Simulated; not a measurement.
# H6PbCBr3N: properties at the relaxed cell, part 3 of 4

This session takes H6PbCBr3N and sets out to see whether it has a gap, which orbitals make up the states near it and how charge is shared, get the carriers' masses, compute the optical spectrum and repeat the electronic structure at other levels of theory.

DFT PBEsol, scalar-relativistic, plane waves, PAW. Steps at another level of theory say so in their titles or inputs.

## Step 6: The same geometry with r2SCAN

Contents of input.yaml:

```yaml
crystal:
  lattice:
    - [5.8963938066, 0.0, 0.0698566787]
    - [0.0, 5.8641848909, 0.0]
    - [0.0633954639, 0.0, 6.0244921432]
  atoms:
    - { symbol: H, position: [0.2297796231, 0.8557078889, 1.0037802784] }
    - { symbol: H, position: [0.1373534953, 0.0, 0.2264539353] }
    - { symbol: H, position: [0.8174318474, 0.8461625623, 0.0191054495] }
    - { symbol: H, position: [0.9221019303, 0.0, 0.7797550206] }
    - { symbol: H, position: [0.8174318474, 0.1538374377, 0.0191054495] }
    - { symbol: H, position: [0.2297796231, 0.1442921111, 1.0037802784] }
    - { symbol: Pb, position: [0.4671593395, 0.5, 0.4872704939] }
    - { symbol: C, position: [0.9074068639, 0.0, 0.9617424999] }
    - { symbol: Br, position: [0.4331109658, 0.5, 0.981938902] }
    - { symbol: Br, position: [0.4196566776, 0.0, 0.5300239466] }
    - { symbol: Br, position: [0.9594355667, 0.5, 0.4285099911] }
    - { symbol: "N", position: [0.1377862198, 0.0, 0.0536737547] }
basis:
  ecutwfc: 500
kpoints:
  mp_grid: { grid: [6, 6, 6] }
  band_path:
    path:
      - [0.0, 0.0, 0.0]
      - [0.0, -0.5, 0.0]
      - [0.0, -0.5, -0.5]
      - [0.0, 0.0, -0.5]
      - [0.0, 0.0, 0.0]
      - [-0.5, 0.0, -0.5]
      - [-0.5, -0.5, -0.5]
      - [0.0, -0.5, 0.0]
      - [-0.5, -0.5, 0.0]
      - [-0.5, 0.0, 0.0]
      - [0.0, 0.0, 0.0]
    npoints: 10
hamiltonian:
  xc: r2scan
scf:
  occupations: { method: gaussian, width: 0.02 }
  n_extra_bands: 30
output:
  forces: true
  stress: true
  eigenvalues: true
  populations: true
  dos: { projected: true, de: 0.02, nscf_kmesh: { grid: [9, 9, 9] } }
  bader: false
  write_density: true
  write_potential: true
  elf: true
  volumetric_format: npy
```

Command:

```bash
dft run input.yaml --threads 8 --pin off --max-ram 22528MiB --backend cpu --events-out ev --progress --plain --runs-dir out
```

The log of the run:

```text
Warning: RAYON_NUM_THREADS=8 ignored (pool sized by the plan → 8); use --threads N
scf.n_extra_bands = 30 over 25 filled bands (N_el = 50.0): the run solves 55 bands
Engine: dft, x86_64-unknown-linux-gnu
Pseudopotentials: kind: paw
Pseudopotential: H, paw, valence charge 1, recommended cutoff 500 eV (meta_gga), H.paw
Pseudopotential: Pb, paw, valence charge 14, recommended cutoff 500 eV (meta_gga), Pb.paw
Pseudopotential: C, paw, valence charge 4, recommended cutoff 500 eV (meta_gga), C.paw
Pseudopotential: Br, paw, valence charge 7, recommended cutoff 500 eV (meta_gga), Br.paw
Pseudopotential: N, paw, valence charge 5, recommended cutoff 500 eV (meta_gga), N.paw
Functional definition: r2SCAN
  parameter k0 = 0.174
  parameter k1 = 0.065
  parameter a1 = 4.9479
  exchange = r2scan_x(k0 = k0, k1 = k1, a1 = a1)
  correlation = r2scan_c
Crystal: 12 atoms, lattice volume = 208.286 Å³
Basis set: ecut = 500 eV, 5295 PW (Γ), exchange–correlation on 180×180×180 points (64 copies of the dense FFT grid, shifted against one another)
Bands: 55, of which v1, the nominal top of the filled ones, is band 25 counted from 1 (24 counted from 0)
Symmetry: 2 space group operations
Space group: Pm (ITA 6), of the structure as read, at distance tolerance 5.9e-5 Å
k-points: 80 of 216 (time reversal used)
Non-local potential: H, projectors of the file, l = 0: 2, l = 1: 1
Non-local potential: Pb, projectors of the file, l = 0: 2, l = 1: 2, l = 2: 2, l = 3: 2
Non-local potential: C, projectors of the file, l = 0: 2, l = 1: 2, l = 2: 1
Non-local potential: Br, projectors of the file, l = 0: 2, l = 1: 2, l = 2: 2
Non-local potential: N, projectors of the file, l = 0: 2, l = 1: 2, l = 2: 1
PAW form: soft (Blöchl's): semilocal exchange-correlation on the pseudo side does not see the compensation charge
PAW frozen core: Pb, regenerated for the run's functional (the file was generated under x = pbe(κ = 0.804, μ = 0.2195149727645171), c = pbe(β = 0.06672455060314922))
PAW frozen core: C, regenerated for the run's functional (the file was generated under x = pbe(κ = 0.804, μ = 0.2195149727645171), c = pbe(β = 0.06672455060314922))
PAW frozen core: Br, regenerated for the run's functional (the file was generated under x = pbe(κ = 0.804, μ = 0.2195149727645171), c = pbe(β = 0.06672455060314922))
PAW frozen core: N, regenerated for the run's functional (the file was generated under x = pbe(κ = 0.804, μ = 0.2195149727645171), c = pbe(β = 0.06672455060314922))
PAW one-centre angular grid: H, 302 points (default); XC on 160 Gauss nodes
PAW one-centre angular grid: Pb, 590 points (default); XC on 160 Gauss nodes
PAW one-centre angular grid: C, 302 points (default); XC on 239 of its mesh's 2573 points in the sphere
PAW one-centre angular grid: Br, 302 points (default); XC on 160 Gauss nodes
PAW one-centre angular grid: N, 302 points (default); XC on 160 Gauss nodes
Initial density: superposition of atomic densities (neutral atoms: chi_scale 0, normalization atom), corrected by the library's trained network
Initial wavefunctions: pseudopotential atomic-orbital guess
Functional: x = r2scan, c = r2scan; τ floored in thin density (d = 2e-4 eV/Å³)
SCF iter   1: F=—  HF=-21038.554618 eV  |F-HF|=—  |Δ(HF+E_count)|=         —  Δρ=4.13e-3  dr2=3.75e-2  dr2_τ=4.42e-1  ethr=1.77e-3  ⟨swp⟩=6.8  Hψ=24340  notcnv=0  defer=1343
preconditioner: auto → Resta (q_TF=auto, 2.151 Å⁻¹)  ε∞=1.9  [insulator: Δε(μ)=2.353 eV  Ē_g=18.620 eV  σ=0.020 eV  W_gap=1.00  n_scr=32 (ndim 8)  ℏωp=17.8 eV  f_vac=0.090  D(μ)=0.00/eV (n_scr^D=0)  ε∞_Penn≈1.9]
SCF iter   2: F=—  HF=-21038.380598 eV  |F-HF|=—  |Δ(HF+E_count)|=   1.74e-1  Δρ=2.01e-3  dr2=7.11e-3  dr2_τ=3.93e-4  ethr=7.51e-5  ⟨swp⟩=3.0  Hψ=7865  notcnv=0  defer=1931
SCF iter   3: F=—  HF=-21038.378673 eV  |F-HF|=—  |Δ(HF+E_count)|=   1.93e-3  Δρ=4.66e-4  dr2=4.31e-4  dr2_τ=6.30e-5  ethr=1.42e-5  ⟨swp⟩=2.2  Hψ=4369  notcnv=0  defer=1931
SCF iter   4: F=—  HF=-21038.378707 eV  |F-HF|=—  |Δ(HF+E_count)|=   3.36e-5  Δρ=1.57e-4  dr2=5.01e-5  dr2_τ=1.05e-5  ethr=8.62e-7  ⟨swp⟩=2.0  Hψ=3850  notcnv=0  defer=1931
SCF iter   5: F=—  HF=-21038.378672 eV  |F-HF|=—  |Δ(HF+E_count)|=   3.44e-5  Δρ=4.06e-5  dr2=2.96e-6  dr2_τ=2.23e-7  ethr=1.00e-7  ⟨swp⟩=2.0  Hψ=4455  notcnv=0  defer=1931
SCF iter   6: F=—  HF=-21038.378675 eV  |F-HF|=—  |Δ(HF+E_count)|=   3.16e-6  Δρ=1.63e-5  dr2=5.12e-7  dr2_τ=6.35e-8  ethr=5.92e-9  ⟨swp⟩=2.0  Hψ=4469  notcnv=0  defer=1931
SCF iter   7: F=-21038.378675 eV  HF=-21038.378675 eV  |F-HF|=1.36e-8  |Δ(HF+E_count)|=   9.80e-8  Δρ=4.25e-6  dr2=3.73e-8  dr2_τ=5.85e-9  ethr=2.00e-10  ⟨swp⟩=23.3  Hψ=45630  notcnv=0
SCF 1 converged in 7 iterations: F = -21038.378675 eV  dr2 = 3.73e-8
NSCF: frozen V_eff on 101 k-points
NSCF: frozen V_eff on 205 k-points
SCF converged after 7 iterations
Free energy (F): -21038.378675 eV
Harris-Foulkes:  -21038.378675 eV  (|F-HF|=1.36e-8)
Internal energy: -21038.378675 eV  (E = F + TS)
E sigma→0 (E₀):  -21038.378675 eV
Fermi energy:    3.339670 eV
--- Per-component energies (eV) ---
  E_band       = -346.413302
  E_kinetic    = 993.509795
  E_local      = -3057.284722  (includes V_loc(G=0)·N_el)
  E_nonlocal   = 642.708404
  E_hartree    = 1075.001114
  E_xc         = -1121.520145
  E_vxc        = -715.630913  (∫ρ·V_xc dr)
  E_paw        = -17474.735956  (= ΣΔE_a)
  E_vpaw       = -401.116393  (= ΣTr[D̂ρ^β])
  E_aug_tail   = -0.002768  (compensation charges beyond the density's cutoff)
  E_vtau       = 41.397457  (kinetic-family band-sum trace: ∫τ·v_τ [+ j·A + Jᵃ·Aᵃ] dr)
  E_ewald      = -2096.490979
  E_core_change = 0.436583  (= ΣΔE_core)
  E_smearing   = -0.000000  (= −TS)
  E_closure    = 0.000000  (closes the sum)
  Σ components = -21038.378675   (vs F -21038.378675, Δ=0.00e0)
--- Forces (eV/Å), atoms counted from 1 ---
  atom   1  H     -0.28772670     0.45668968     0.14561640
  atom   2  H     -0.05724569     0.00000000    -0.54238391
  atom   3  H      0.20608790     0.31597323    -0.11170722
  atom   4  H     -0.00821887    -0.00000000     0.38112661
  atom   5  H      0.20608790    -0.31597323    -0.11170722
  atom   6  H     -0.28772670    -0.45668968     0.14561640
  atom   7  Pb     0.01226553     0.00000000     0.00414174
  atom   8  C     -0.50768649    -0.00000000    -0.22104202
  atom   9  Br     0.04110195     0.00000000    -0.01306984
  atom  10  Br     0.05588207    -0.00000000     0.03658630
  atom  11  Br    -0.00147360    -0.00000000     0.00977756
  atom  12  N      0.62877841    -0.00000000     0.27708615
  max |Σ_I F_I| component: 1.26e-4 eV/Å
--- Stress (GPa, compression-positive) ---
        0.538916       0.000000       0.320949
        0.000000      -0.110746       0.000000
        0.320947       0.000000      -0.202731
  P = ⅓ Tr σ = 0.0751 GPa (0.751 kbar)
--- Band table (eV; the first three rows and the last of 80) ---
  k-point 0: bands = ["-18.5647", "-15.0250", "-14.9921", "-14.9004", "-14.8839", "-14.8703", "-12.7998", "-12.2352", "-11.9354", "-11.2041", "-7.3115", "-7.1540", "-5.2075", "-4.6078", "-2.9800", "-2.9647", "-1.8385", "-1.8199", "-1.6074", "-0.0011", "0.1212", "0.2333", "0.3274", "0.5718", "0.6365", "6.4360", "7.6653", "7.8548", "8.0361", "8.4215", "8.5973", "8.7543", "9.6296", "9.8897", "10.2460", "10.9855", "11.0469", "11.7239", "11.7594", "12.4540", "12.6644", "13.1238", "13.5135", "13.7538", "14.1089", "14.7277", "14.8214", "15.3382", "15.5788", "16.2123", "16.2756", "16.5269", "16.6688", "16.9239", "17.1720"]
  k-point 1: bands = ["-18.5641", "-15.0180", "-14.9872", "-14.9006", "-14.8842", "-14.8702", "-12.7748", "-12.2832", "-11.9381", "-11.2022", "-7.3102", "-7.1450", "-5.2192", "-4.8078", "-2.9722", "-2.9633", "-1.8179", "-1.6551", "-1.3014", "-0.0465", "0.0615", "0.2136", "0.3446", "0.5701", "0.6406", "6.6059", "7.2401", "7.8636", "8.0488", "8.2640", "8.6802", "8.8880", "9.6027", "9.6858", "10.4133", "10.9610", "11.0388", "11.5889", "11.6954", "12.3274", "12.3817", "13.1651", "13.2480", "13.8293", "14.3311", "14.3956", "14.9396", "15.3409", "15.6574", "15.8641", "16.0000", "16.4205", "16.4604", "17.0712", "17.2401"]
  k-point 2: bands = ["-18.5630", "-15.0102", "-14.9706", "-14.9009", "-14.8849", "-14.8702", "-12.6990", "-12.4066", "-11.9420", "-11.1989", "-7.3075", "-7.1273", "-5.2459", "-5.1071", "-2.9604", "-2.9591", "-1.7742", "-1.5583", "-0.5127", "-0.1376", "-0.0619", "0.2078", "0.3615", "0.5652", "0.7253", "5.9408", "7.0605", "7.8631", "7.9881", "8.2588", "9.0426", "9.2268", "9.4939", "9.8531", "10.4160", "10.6596", "10.8720", "11.5923", "11.6381", "12.0645", "12.3847", "12.7382", "12.7647", "13.2889", "13.9334", "14.5325", "14.7291", "15.2991", "15.4500", "15.6103", "16.0137", "16.8829", "17.0274", "17.6751", "17.9611"]
  k-point 79: bands = ["-18.5571", "-14.9389", "-14.9112", "-14.9034", "-14.8883", "-14.8739", "-12.6046", "-12.4695", "-12.1212", "-11.2378", "-7.2257", "-7.1661", "-6.4797", "-5.1713", "-2.9922", "-2.9291", "-0.7755", "-0.3740", "-0.3069", "0.0434", "0.1491", "0.4295", "0.8323", "0.8438", "2.1773", "4.5021", "4.5694", "4.7451", "7.7369", "9.0251", "9.0668", "9.6034", "9.8672", "10.0937", "10.5321", "10.9375", "11.1240", "11.1787", "11.7060", "12.0814", "12.7866", "12.9054", "13.4473", "13.5333", "13.6648", "14.0976", "14.8161", "15.1050", "15.5752", "15.9240", "16.0223", "16.1439", "16.2326", "16.6582", "16.8702"]
--- Löwdin populations: 12 sites ---
  site symbol       q [e]
     0      H      0.6706
     1      H      0.6595
     2      H      0.7825
     3      H      0.7765
     4      H      0.7825
     5      H      0.6706
     6     Pb     13.3865
     7      C      4.3307
     8     Br      7.4009
     9     Br      7.4198
    10     Br      7.4423
    11      N      5.3286
  spilling = 0.006977 (of n_electrons = 50.000000)
```

Wall time 2.3 min (8 threads of Intel Xeon at 2.50GHz (Skylake/Cascade Lake), shared host); peak memory 2.6 GiB.

By site:

```
atom  Löwdin electrons
  H1              0.67
  H2              0.66
  H3              0.78
  H4              0.78
  H5              0.78
  H6              0.67
 Pb7             13.39
  C8              4.33
 Br9              7.40
Br10              7.42
Br11              7.44
 N12              5.33
```

The Löwdin counts miss 0.35 of the 50 electrons, which the atomic orbitals do not span, so they are no charges.

From bands.tsv, the levels nearest the gap at the path's corners, in eV from the valence-band top:

```tsv
point	band 22	band 23	band 24	band 25	band 26	band 27	band 28	band 29
Γ	-1.94	-1.85	-1.61	-1.54	4.26	5.49	5.68	5.86
Z	-1.87	-1.75	-1.58	-1.18	3.29	5.29	5.73	5.80
D	-1.93	-1.75	-1.66	-0.70	2.68	2.87	5.50	5.99
B	-1.95	-1.81	-1.62	-1.27	3.04	5.18	5.68	5.75
Γ	-1.94	-1.85	-1.61	-1.54	4.26	5.49	5.68	5.86
A	-1.96	-1.81	-1.32	-0.61	2.74	2.92	5.34	5.58
E	-1.75	-1.35	-1.33	0.00	2.32	2.39	2.57	5.56
Z	-1.87	-1.75	-1.58	-1.18	3.29	5.29	5.73	5.80
C2	-1.96	-1.78	-1.32	-0.38	2.84	2.95	5.27	5.90
Y2	-1.92	-1.77	-1.66	-0.98	3.32	4.67	5.46	5.57
Γ	-1.94	-1.85	-1.61	-1.54	4.26	5.49	5.68	5.86
```

Highest filled and lowest empty level along the path:

```
distance (1/Å)  highest filled (eV)  lowest empty (eV)
          0.00                -1.54               4.26
          0.21                -1.53               4.55
          0.43                -1.33               3.59
          0.64                -1.16               3.25
          0.85                -0.97               3.01
          1.06                -0.70               2.68
          1.27                -1.04               2.74
          1.49                -1.25               2.99
          1.70                -1.36               3.32
          1.91                -1.53               4.49
          2.11                -1.54               4.26
          2.41                -1.48               4.41
          2.70                -0.89               3.01
          2.96                -0.59               2.70
          3.17                -0.37               2.44
          3.39                 0.00               2.32
          3.68                -0.77               2.70
          3.98                -1.15               3.20
          4.23                -1.15               3.25
          4.44                -0.86               2.99
          4.66                -0.38               2.84
          4.87                -0.75               3.01
          5.09                -0.96               3.27
          5.30                -1.17               3.62
          5.51                -1.55               4.41
          5.73                -1.54               4.26
```

States per cell in windows of 1 eV, from dos.tsv and pdos.tsv (zero at the valence-band top):

```csv
from,to,total,H 1s,Pb 6p,C 2p,Br 4p
-8,-7,3.30,0.38,0.01,0.68,0.25
-7,-6,0.03,0.00,0.00,0.00,0.00
-6,-5,4.00,1.61,0.01,1.99,0.09
-5,-4,0.01,0.00,0.00,0.00,0.01
-4,-3,3.06,0.01,0.68,0.01,2.26
-3,-2,6.94,0.06,0.26,0.05,6.32
-2,-1,7.24,0.02,0.09,0.02,6.86
-1,0,0.76,0.00,0.04,0.00,0.55
0,1,0.00,0.00,0.00,0.00,0.00
1,2,0.00,0.00,0.00,0.00,0.00
2,3,0.79,0.00,0.62,0.00,0.06
3,4,1.79,0.01,1.31,0.00,0.24
4,5,1.97,0.18,1.05,0.03,0.31
5,6,3.81,0.73,1.10,0.15,0.43
6,7,3.94,0.93,0.14,0.16,0.09
7,8,5.54,1.13,0.08,0.32,0.08
```

Below -8 eV lie 25 or so more states.

Density in a lattice plane of the grid's cell (edges 5.90 and 6.02 Å, at 0.000 of the third edge), which holds H and C and Br and N.

Ten even steps from ' ' (0.00 e/Å³) to '@' (3.65 e/Å³):
```
----------::..                        ..--======
::....                                ..::==++==
::                                      ::--++==
..                                      ..--++--
..                                        ..--::
                ..........                      
              ..::::--::::..                    
            ..::--::::::--::..                  
            ..::--..  ..::::..                  
            ..::--..  ..::::..                  
            ..::----::----::..                  
              ..::::::::::..                    
                  ......                        
                                                
    ..--::..                                    
  ..--++==::                                    
  ::==##**--..                                  
::==##@@@@++::                          ........
--**%%@@@@##--..                      ..::----::
==++##%%%%++::..                    ..::========
```
Columns run along the first of these edges and rows up along the second, over one cell in 24 and 20 even steps from the bottom left corner. Atoms in the plane (fractional): H at (0.14, 0.23), H at (0.92, 0.78), C at (0.91, 0.96), Br at (0.42, 0.53), N at (0.14, 0.05).

ELF in the same plane.

Values, 12 rows by 12 columns:
```
0.60 0.50 0.51 0.41 0.09 0.01 0.01 0.00 0.05 0.31 0.44 0.40
0.93 0.19 0.04 0.02 0.04 0.16 0.21 0.03 0.01 0.27 0.89 0.99
0.98 0.24 0.01 0.32 0.70 0.77 0.74 0.46 0.01 0.19 0.98 1.00
0.66 0.03 0.28 0.80 0.89 0.88 0.89 0.79 0.31 0.02 0.54 0.93
0.02 0.06 0.65 0.87 0.68 0.07 0.63 0.87 0.68 0.07 0.01 0.05
0.01 0.12 0.67 0.87 0.56 0.01 0.44 0.88 0.72 0.20 0.00 0.00
0.01 0.03 0.28 0.79 0.89 0.82 0.88 0.84 0.63 0.14 0.00 0.00
0.08 0.44 0.23 0.20 0.71 0.82 0.81 0.68 0.31 0.02 0.00 0.00
0.42 0.97 0.99 0.33 0.06 0.37 0.47 0.21 0.01 0.01 0.01 0.01
0.39 0.92 0.96 0.57 0.05 0.02 0.03 0.01 0.01 0.15 0.24 0.11
0.71 0.53 0.28 0.60 0.20 0.01 0.00 0.01 0.12 0.46 0.65 0.46
0.87 0.74 0.48 0.72 0.30 0.02 0.00 0.01 0.15 0.54 0.62 0.11
```
Columns run along the first of these edges and rows up along the second, over one cell in 12 and 12 even steps from the bottom left corner. Atoms in the plane (fractional): H at (0.14, 0.23), H at (0.92, 0.78), C at (0.91, 0.96), Br at (0.42, 0.53), N at (0.14, 0.05).

Both are smooth fields of the valence electrons: close to the nuclei they are not physical.

Outside the cores ELF peaks at 1.00 at H; 0.92 on the N–C line, 0.7 Å from N; 0.90 in the shell around Br, 0.9 Å from Br.

(Continued in part 4 of 4.)
